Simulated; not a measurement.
**SiNi: densities and their differences**

For SiNi at its listed geometry, this session asks how the density differs from that of free atoms, which states sit where, how the density follows a moved atom, how compression changes the bonding charge and how the functional moves the density.

Method: DFT PBE, scalar-relativistic, plane waves, PAW.

## Step 1: The structure to begin with

It takes space group P2_13 (No. 198, cubic). Conventional cell: a = 4.497 Å, b = 4.497 Å, c = 4.497 Å, α = 90.00°, β = 90.00°, γ = 90.00°. Around Si (site symmetry 3) lie 7 Ni at 2.23 to 2.47 Å. Ni (site symmetry 3) is surrounded by 7 Si at 2.23 to 2.47 Å.

Coordinates:

```cif
data_structure
_symmetry_space_group_name_H-M 'P 1'
_symmetry_Int_Tables_number 1
_cell_length_a 4.4968
_cell_length_b 4.4968
_cell_length_c 4.4968
_cell_angle_alpha 90.000
_cell_angle_beta 90.000
_cell_angle_gamma 90.000
_cell_volume 90.93
loop_
_atom_site_label
_atom_site_type_symbol
_atom_site_fract_x
_atom_site_fract_y
_atom_site_fract_z
_atom_site_occupancy
Si1 Si 0.86010 0.86010 0.86010 1
Si2 Si 0.63990 0.13990 0.36010 1
Si3 Si 0.36010 0.63990 0.13990 1
Si4 Si 0.13990 0.36010 0.63990 1
Ni1 Ni 0.14700 0.14700 0.14700 1
Ni2 Ni 0.35300 0.85300 0.64700 1
Ni3 Ni 0.64700 0.35300 0.85300 1
Ni4 Ni 0.85300 0.64700 0.35300 1
```

The structure comes from the Crystallography Open Database.

## Step 2: Ground state at the listed geometry

The input, input.yaml:

```yaml
crystal:
  lattice:
    - [4.49678, 0.0, 0.0]
    - [0.0, 4.49678, 0.0]
    - [0.0, 0.0, 4.49678]
  atoms:
    - { symbol: Si, position: [0.8601, 0.8601, 0.8601] }
    - { symbol: Si, position: [0.6399, 0.1399, 0.3601] }
    - { symbol: Si, position: [0.3601, 0.6399, 0.1399] }
    - { symbol: Si, position: [0.1399, 0.3601, 0.6399] }
    - { symbol: Ni, position: [0.147, 0.147, 0.147], spin: 2.0 }
    - { symbol: Ni, position: [0.353, 0.853, 0.647], spin: 2.0 }
    - { symbol: Ni, position: [0.647, 0.353, 0.853], spin: 2.0 }
    - { symbol: Ni, position: [0.853, 0.647, 0.353], spin: 2.0 }
magnetization:
  spin_polarized: true
basis:
  ecutwfc: 500
  fft_grid_basis: typed
kpoints:
  mp_grid: { grid: [8, 8, 8] }
hamiltonian:
  xc: pbe
  pseudopotentials: { kind: paw }
scf:
  occupations: { method: gaussian, width: 0.05 }
output:
  forces: true
  stress: true
  eigenvalues: true
  bader: true
  write_density: true
  volumetric_format: npy
  populations: true
  elf: true
```

Launch:

```bash
$ dft run input.yaml --threads 2 --pin off --max-ram 4096MiB --backend cpu --events-out ev --progress --plain --runs-dir out
```

Output, cut to the lines that bear on the results:

```text
Warning: RAYON_NUM_THREADS=2 ignored (pool sized by the plan → 2); use --threads N
[...]
Pseudopotentials: kind: paw
Pseudopotential: Si, paw, valence charge 4, recommended cutoff 420 eV (normal), Si.paw
Pseudopotential: Ni, paw, valence charge 18, recommended cutoff 420 eV (normal), Ni.paw
Functional definition: PBE
[...]
Crystal: 8 atoms, lattice volume = 90.930 Å³
Basis set: ecut = 500 eV, 2325 PW (Γ), exchange–correlation on 72×72×72 points (8 copies of the dense FFT grid, shifted against one another)
Bands: 58, of which v1, the nominal top of the filled ones, is band 44 counted from 1 (43 counted from 0)
Symmetry: 12 space group operations
Space group: P213 (ITA 198), of the structure as read, at distance tolerance 4.5e-5 Å
Magnetic group: BNS 198.9 (UNI 1511), of the structure as read, at distance tolerance 4.5e-5 Å
k-points: 45 of 512 (time reversal used)
[...]
Starting moments: Σ|m| = 8 μB on 4 of 8 sites
[...]
SCF iter   1: F=—  HF=-25900.450286 eV  |F-HF|=—  |Δ(HF+E_count)|=         —  Δρ=1.94e-1 (↑1.94e-1 ↓1.46e-1)  dr2=2.15e0  dr2_m=2.38e1  M=0.738 μB ∫|m|=1.269 μB  β_m=0.30  ethr=2.41e-3  ⟨swp⟩=1.3  Hψ=27167  notcnv=0
[...]
spin=Collinear: Kerker preconditioning applied to the charge; magnetization (m = ρ↑ − ρ↓) channel mixes plain (no charge-response kernel on spin).
[...]
SCF iter  12: F=-25905.083993 eV  HF=-25905.083993 eV  |F-HF|=2.62e-10  |Δ(HF+E_count)|=   5.31e-9  Δρ=3.26e-7 (↑3.26e-7 ↓3.03e-7)  dr2=2.64e-10  dr2_m=1.61e-13  M=-0.000 μB ∫|m|=0.000 μB  ethr=4.43e-11  ⟨swp⟩=8.6  Hψ=22527  notcnv=0
[...]
WARN: the starting moments were not kept: the SCF closed with an absolute magnetisation of 3.8e-7 μB, where they sum to 8 μB in size (4 sites). That is at most 0.1 of that sum. Measured as dr2_m measures the in/out step, that magnetisation stands 1.8e-14 eV from none, at or under the [...]
Free energy (F): -25905.083993 eV
[...]
E sigma→0 (E₀):  -25905.083216 eV
Entropy (-TS):   -0.001554 eV (-0.194 meV/atom)
Fermi energy:    16.543011 eV
[...]
--- Forces (eV/Å), atoms counted from 1 ---
  atom   1  Si    -0.68338394    -0.68338394    -0.68338394
  atom   2  Si     0.68338394     0.68338394    -0.68338394
  atom   3  Si    -0.68338394     0.68338394     0.68338394
  atom   4  Si     0.68338394    -0.68338394     0.68338394
  atom   5  Ni     0.20379880     0.20379880     0.20379880
  atom   6  Ni    -0.20379880    -0.20379880     0.20379880
  atom   7  Ni     0.20379880    -0.20379880    -0.20379880
  atom   8  Ni    -0.20379880     0.20379880    -0.20379880
[...]
--- Stress (GPa, compression-positive) ---
        3.793240       0.000000      -0.000000
        0.000000       3.793240      -0.000000
       -0.000000       0.000000       3.793240
  P = ⅓ Tr σ = 3.7932 GPa (37.932 kbar)
--- Band table (eV; the first three rows and the last of 90) ---
[...]
--- Löwdin populations: 8 sites ---
  site symbol       q [e]    m [muB]
     0     Si      4.2368     0.0000
     1     Si      4.2368     0.0000
     2     Si      4.2368     0.0000
     3     Si      4.2368     0.0000
     4     Ni     17.4907    -0.0000
     5     Ni     17.4907    -0.0000
     6     Ni     17.4907    -0.0000
     7     Ni     17.4907    -0.0000
  spilling = 0.012390 (of n_electrons = 88.000000)
--- Bader charges: 8 sites ---
  site symbol  charge [e]  shift [e]    m [muB]
     0     Si      0.3389     0.0067     0.0000
     1     Si      0.3389     0.0067     0.0000
     2     Si      0.3389     0.0067     0.0000
     3     Si      0.3388     0.0067     0.0000
     4     Ni     -0.3388     0.0067     0.0000
     5     Ni     -0.3389     0.0067     0.0000
     6     Ni     -0.3389     0.0067     0.0000
     7     Ni     -0.3389     0.0067     0.0000
  estimated error of the sums over rays = 5.0e-4 e
```

Run time: 3.4 min. Hardware: 2 threads of Arm Neoverse N1, shared host; peak memory 0.67 GiB.

## Step 3: Density, ELF and deformation density

Density in a lattice plane of the grid's cell (edges 4.50 and 4.50 Å, at 0.140 of the third edge), which holds Si and Ni.

Ten even steps from ' ' (0.07 e/Å³) to '@' (47.75 e/Å³):
```
                                                
                                                
                                                
                                                
                                                
                                                
                                                
                                                
                                                
                                                
                                                
                                                
                                                
                                                
    ........                                    
  ..--****--..                                  
  ..++@@@@++..                                  
  ..--**##--..                                  
    ..::::..                                    
                                                
```
Columns run along the first of these edges and rows up along the second, over one cell in 24 and 20 even steps from the bottom left corner. Atoms in the plane (fractional): Si at (0.64, 0.36), Ni at (0.15, 0.15).

ELF in the same plane.

Values, 12 rows by 12 columns:
```
0.33 0.21 0.18 0.19 0.23 0.23 0.18 0.18 0.23 0.31 0.44 0.46
0.49 0.46 0.44 0.39 0.32 0.25 0.18 0.18 0.22 0.31 0.45 0.50
0.50 0.56 0.57 0.50 0.37 0.27 0.22 0.20 0.23 0.31 0.41 0.45
0.42 0.53 0.61 0.56 0.39 0.30 0.33 0.36 0.38 0.38 0.35 0.34
0.34 0.51 0.62 0.57 0.41 0.39 0.52 0.63 0.64 0.53 0.35 0.27
0.34 0.50 0.57 0.51 0.44 0.53 0.64 0.55 0.48 0.51 0.44 0.31
0.33 0.34 0.35 0.36 0.44 0.62 0.51 0.24 0.26 0.29 0.54 0.42
0.22 0.19 0.19 0.18 0.33 0.65 0.52 0.26 0.38 0.33 0.65 0.46
0.22 0.33 0.38 0.27 0.22 0.59 0.67 0.37 0.30 0.55 0.65 0.32
0.26 0.53 0.67 0.37 0.20 0.40 0.63 0.63 0.61 0.62 0.50 0.20
0.23 0.43 0.53 0.33 0.17 0.27 0.40 0.45 0.46 0.44 0.38 0.19
0.19 0.23 0.25 0.19 0.15 0.23 0.23 0.24 0.27 0.33 0.39 0.31
```
Columns run along the first of these edges and rows up along the second, over one cell in 12 and 12 even steps from the bottom left corner. Atoms in the plane (fractional): Si at (0.64, 0.36), Ni at (0.15, 0.15).

Both are smooth fields of the valence electrons: close to the nuclei they are not physical.

The highest ELF values outside the cores: 0.70 on the Si–Ni line, 1.0 Å from Si.

The reference for the deformation density is the superposition of neutral spherical atoms (taken from a run stopped after its first cycle, not shown).

Deformation density: the crystal less neutral atoms. These are valence pseudo-densities (PAW): inside the atomic spheres they are not the true ones.

Deformation density in a lattice plane of the grid's cell (edges 4.50 and 4.50 Å, at 0.140 of the third edge), which holds Si and Ni.

Values in 10⁻³ e/Å³, 12 rows by 12 columns:
```
 22.69  16.35  -0.22 -11.12 -12.58 -15.17 -20.82 -10.24  22.27  37.57  27.15  24.64
 24.65  21.38  13.03   4.57  -2.42 -11.79 -19.39  -8.62  25.27  44.13  30.68  23.27
  4.04  -0.94   2.72   7.68   4.17  -3.57  -6.40   3.36  21.64  27.56  18.26   9.06
-29.57 -32.99  -9.23  14.30  14.20   7.96  12.99  22.66  29.08  19.99   3.80 -12.80
-40.47 -37.81  -6.44  18.95  21.84  21.20  21.83  19.72  10.55  -6.14 -15.76 -25.53
-19.71  -9.48  11.66  23.97  26.34  20.96  -3.29 -32.59 -54.56 -70.11 -44.91 -23.49
  2.34  12.83  22.44  23.20  27.47   9.21 -44.77 -60.48 -56.48 -95.11 -56.35  -9.31
 11.93  11.11   7.78  11.65  29.85  20.39 -43.04 -53.04 -35.01 -67.58 -26.57  13.70
 23.56  24.22  18.95  27.83  40.81  38.24 -18.48 -70.26 -75.27 -49.15   5.05  26.93
 -3.52 173.10 218.59   3.93  21.97  29.01   3.06 -32.42 -36.31  -9.40  15.68  10.69
 -9.65   1.58 165.21  27.48 -14.04   1.69   3.99   2   8.01  15.18  15.87   2.10
 13.35   8.07 -21.14 -25.17 -26.41 -12.72  -9.50  -0.54  14.99  20.60  18.94  13.22
```
Columns run along the first of these edges and rows up along the second, over one cell in 12 and 12 even steps from the bottom left corner. Atoms in the plane (fractional): Si at (0.64, 0.36), Ni at (0.15, 0.15).

What does the deformation density say about the bonding?

- Ni–Si (2.23 Å): Δρ is +0.06 e/Å³ at the midpoint.
- Ni–Si (2.41 Å): Δρ is +0.05 e/Å³ at the midpoint.
- Ni–Si (2.47 Å): Δρ is +0.03 e/Å³ at the midpoint: little charge gathers at the midpoint.
- The rearranged charge, half the integral of |Δρ|, is about 0.13 e an atom.
- Bader charges: Si +0.34 and Ni −0.34 e.

## Step 4: Energy-resolved densities and projections

The windows are set from the levels of the base run, in eV from its Fermi level.

The input, input.yaml:

```yaml
crystal:
  lattice:
    - [4.49678, 0.0, 0.0]
    - [0.0, 4.49678, 0.0]
    - [0.0, 0.0, 4.49678]
  atoms:
    - { symbol: Si, position: [0.8601, 0.8601, 0.8601] }
    - { symbol: Si, position: [0.6399, 0.1399, 0.3601] }
    - { symbol: Si, position: [0.3601, 0.6399, 0.1399] }
    - { symbol: Si, position: [0.1399, 0.3601, 0.6399] }
    - { symbol: Ni, position: [0.147, 0.147, 0.147] }
    - { symbol: Ni, position: [0.353, 0.853, 0.647] }
    - { symbol: Ni, position: [0.647, 0.353, 0.853] }
    - { symbol: Ni, position: [0.853, 0.647, 0.353] }
magnetization:
  spin_polarized: true
basis:
  ecutwfc: 500
  fft_grid_basis: typed
kpoints:
  mp_grid: { grid: [8, 8, 8] }
hamiltonian:
  xc: pbe
  pseudopotentials: { kind: paw }
scf:
  occupations: { method: gaussian, width: 0.05 }
  n_extra_bands: 10
output:
  forces: true
  stress: false
  eigenvalues: true
  bader: false
  write_density: false
  volumetric_format: npy
  populations: true
  band_densities:
    - { e_range: [-0.25, 0.25] }
    - { e_range: [-1.2, 0.0] }
    - { e_range: [0.0, 1.2] }
    - { e_range: [-14.31, -9.53] }
    - { e_range: [-9.53, -4.76] }
  dos:
    e_range: [-30, 8]
    de: 0.02
    method: { smearing: { sigma: 0.03, scheme: gaussian } }
    projected: { site_lists: { Ni: [Ni], Si: [Si] } }
checkpoint:
  read: start.run
  write: ck
  compress: false
  write_wavefunctions: false
  write_every: 100000
```

Launch:

```bash
$ dft run input.yaml --threads 2 --pin off --max-ram 4096MiB --backend cpu --events-out ev --progress --plain --runs-dir out
```

Output, cut to the lines that bear on the results:

```text
Warning: checkpoint.read: spin seed differs: saved d4f89beed459…, current 4acf30282921…; the loaded state replaces the seed-built initial guess (but the starting_ns of a DFT+U solve that opens without the state's occupation matrices), so the run may converge into the producing seed's [...]
Warning: RAYON_NUM_THREADS=2 ignored (pool sized by the plan → 2); use --threads N
scf.n_extra_bands = 10 over 44 filled bands (N_el = 88.0): the run solves 54 bands
[...]
[... 4 set-up lines as earlier in the session ...]
[...]
Crystal: 8 atoms, lattice volume = 90.930 Å³
Basis set: ecut = 500 eV, 2325 PW (Γ), exchange–correlation on 72×72×72 points (8 copies of the dense FFT grid, shifted against one another)
Bands: 54, of which v1, the nominal top of the filled ones, is band 44 counted from 1 (43 counted from 0)
[... 1 set-up line as earlier in the session ...]
[...]
  atom   6  Ni    -0.20379913    -0.20379913     0.20379913
  atom   7  Ni     0.20379913    -0.20379913    -0.20379913
  atom   8  Ni    -0.20379913     0.20379913    -0.20379913
[...]
--- Band table (eV; the first three rows and the last of 90) ---
[...]
--- Löwdin populations: 8 sites ---
  site symbol       q [e]    m [muB]
     0     Si      4.2368     0.0000
     1     Si      4.2368     0.0000
     2     Si      4.2368     0.0000
     3     Si      4.2368     0.0000
     4     Ni     17.4907    -0.0000
     5     Ni     17.4907    -0.0000
     6     Ni     17.4907    -0.0000
     7     Ni     17.4907    -0.0000
  spilling = 0.012390 (of n_electrons = 88.000000)
--- Band densities, each state counted as filled ---
  window                                       electrons  max residual (eV)  cut levels
  e_range: [-0.25, 0.25]             0.738281 + 0.738281             2.5e-5           0
  e_range: [-1.2, 0]                 1.781250 + 1.781250             4.0e-6           0
  e_range: [0, 1.2]                  1.998047 + 1.998047             9.0e-5           0
  e_range: [-14.31, -9.53]           2.630859 + 2.630859             1.3e-6           0
  e_range: [-9.53, -4.76]            5.986328 + 5.986328             2.3e-6           0
```

Run time: 2.9 min. Hardware: 2 threads of Arm Neoverse N1, shared host; peak memory 0.79 GiB.

```csv
window (eV from the Fermi level),what it holds,electrons a cell,main Löwdin character
−14.3 to −9.5 eV,the lower third of the occupied valence band,5.26,"Si 3s (50 %), Si 3p (30 %) and Ni 4s (15 %)"
−9.5 to −4.8 eV,the middle third of the occupied valence band,11.97,"Si 3p (45 %), Ni 3d (30 %) and Si 3s (15 %)"
−1.2 to 0.0 eV,the filled states just under the Fermi level,3.56,"Ni 3d (65 %), Si 3p (25 %) and Si 3s (10 %)"
−0.25 to +0.25 eV,the states at the Fermi level,1.48,"Ni 3d (55 %), Si 3p (25 %) and Si 3s (20 %)"
0.0 to +1.2 eV,the empty states just over the Fermi level,4.00,"Ni 3d (40 %), Si 3p (30 %) and Si 3s (20 %)"
```

Density of the states at the Fermi level, scaled to one electron a cell, in a lattice plane of the grid's cell (edges 4.50 and 4.50 Å, at 0.140 of the third edge), which holds Si and Ni.

Ten even steps from ' ' (0.70 × 10⁻³ per Å³) to '@' (496.36 × 10⁻³ per Å³):
```
                                                
                                                
                                                
                                                
                                                
                                                
                                                
                                                
                                                
                                                
                                                
                                                
                                                
                                                
    ........                                    
  ..--****--..                                  
  ..++@@@@++..                                  
  ..--**##--..                                  
    ..::::..                                    
                                                
```
Columns run along the first of these edges and rows up along the second, over one cell in 24 and 20 even steps from the bottom left corner. Atoms in the plane (fractional): Si at (0.64, 0.36), Ni at (0.15, 0.15).

Löwdin projections on the PAW files' atomic orbitals give Ni 3d (55 %), Si 3p (25 %) and Si 3s (20 %). In space (atomic cells sized by Bader volumes) the density divides as Ni about 70 % and Si about 30 %. 

## Step 5: Moving Si1 by 0.15 Å

The shift is (-0.070, -0.133, 0.003) Å; all periodic copies of the atom move with it.

The input, input.yaml:

```yaml
crystal:
  lattice:
    - [4.49678, 0.0, 0.0]
    - [0.0, 4.49678, 0.0]
    - [0.0, 0.0, 4.49678]
  atoms:
    - { symbol: Si, position: [0.8445526141, 0.8305939794, 0.8607135829] }
    - { symbol: Si, position: [0.6399, 0.1399, 0.3601] }
    - { symbol: Si, position: [0.3601, 0.6399, 0.1399] }
    - { symbol: Si, position: [0.1399, 0.3601, 0.6399] }
    - { symbol: Ni, position: [0.147, 0.147, 0.147] }
    - { symbol: Ni, position: [0.353, 0.853, 0.647] }
    - { symbol: Ni, position: [0.647, 0.353, 0.853] }
    - { symbol: Ni, position: [0.853, 0.647, 0.353] }
magnetization:
  spin_polarized: true
basis:
  ecutwfc: 500
  fft_grid_basis: typed
kpoints:
  mp_grid: { grid: [8, 8, 8] }
hamiltonian:
  xc: pbe
  pseudopotentials: { kind: paw }
scf:
  occupations: { method: gaussian, width: 0.05 }
output:
  forces: true
  stress: true
  eigenvalues: true
  bader: true
  write_density: true
  volumetric_format: npy
  populations: true
```

Launch:

```bash
$ dft run input.yaml --threads 2 --pin off --max-ram 4096MiB --backend cpu --events-out ev --progress --plain --runs-dir out
```

Output, cut to the lines that bear on the results:

```text
Warning: RAYON_NUM_THREADS=2 ignored (pool sized by the plan → 2); use --threads N
band count auto-derived: 56 (N_el = 88.0; filled up to band 44; 53 by the electrons, moments and atoms)
[...]
[... 4 set-up lines as earlier in the session ...]
[...]
Crystal: 8 atoms, lattice volume = 90.930 Å³
Basis set: ecut = 500 eV, 2325 PW (Γ), exchange–correlation on 72×72×72 points (8 copies of the dense FFT grid, shifted against one another)
Bands: 56, of which v1, the nominal top of the filled ones, is band 44 counted from 1 (43 counted from 0)
Symmetry: 1 space group operations
Space group: P1 (ITA 1), of the structure as read, at distance tolerance 4.5e-5 Å
k-points: 260 of 512 (time reversal used)
[...]
       -0.159504       4.124776      -0.758707
       -0.568312      -0.758707       3.930520
  P = ⅓ Tr σ = 3.8251 GPa (38.251 kbar)
--- Band table (eV; the first three rows and the last of 520) ---
[...]
--- Löwdin populations: 8 sites ---
  site symbol       q [e]    m [muB]
     0     Si      4.2364     0.0000
     1     Si      4.2434     0.0000
     2     Si      4.2327     0.0000
     3     Si      4.2450     0.0000
     4     Ni     17.4866     0.0000
     5     Ni     17.4895     0.0000
     6     Ni     17.4922     0.0000
     7     Ni     17.4892     0.0000
  spilling = 0.012330 (of n_electrons = 88.000000)
--- Bader charges: 8 sites ---
  site symbol  charge [e]  shift [e]    m [muB]
     0     Si      0.3339     0.0070     0.0000
     1     Si      0.3380     0.0071     0.0000
     2     Si      0.3413     0.0066     0.0000
     3     Si      0.3304     0.0068     0.0000
     4     Ni     -0.2903     0.0070     0.0000
     5     Ni     -0.3392     0.0069     0.0000
     6     Ni     -0.3569     0.0066     0.0000
     7     Ni     -0.3573     0.0070     0.0000
  estimated error of the sums over rays = 6.6e-4 e
```

It took 11 min on 2 threads of Arm Neoverse N1, shared host; peak memory 2.1 GiB.

Change of the density less the rigid motion of the neutral atom's own density.

About 0.11 e is rearranged in the cell. The largest gain outside the cores, 0.03 e/Å³, lies at the edge of the Ni core regions, and the largest loss, 0.03 e/Å³, at the edge of the Ni core regions.

The force on it changes by 1.59 eV/Å along the move, against it: a stiffness of about 11 eV/Å² for this sublattice shift.

[end of part 1 of 2]
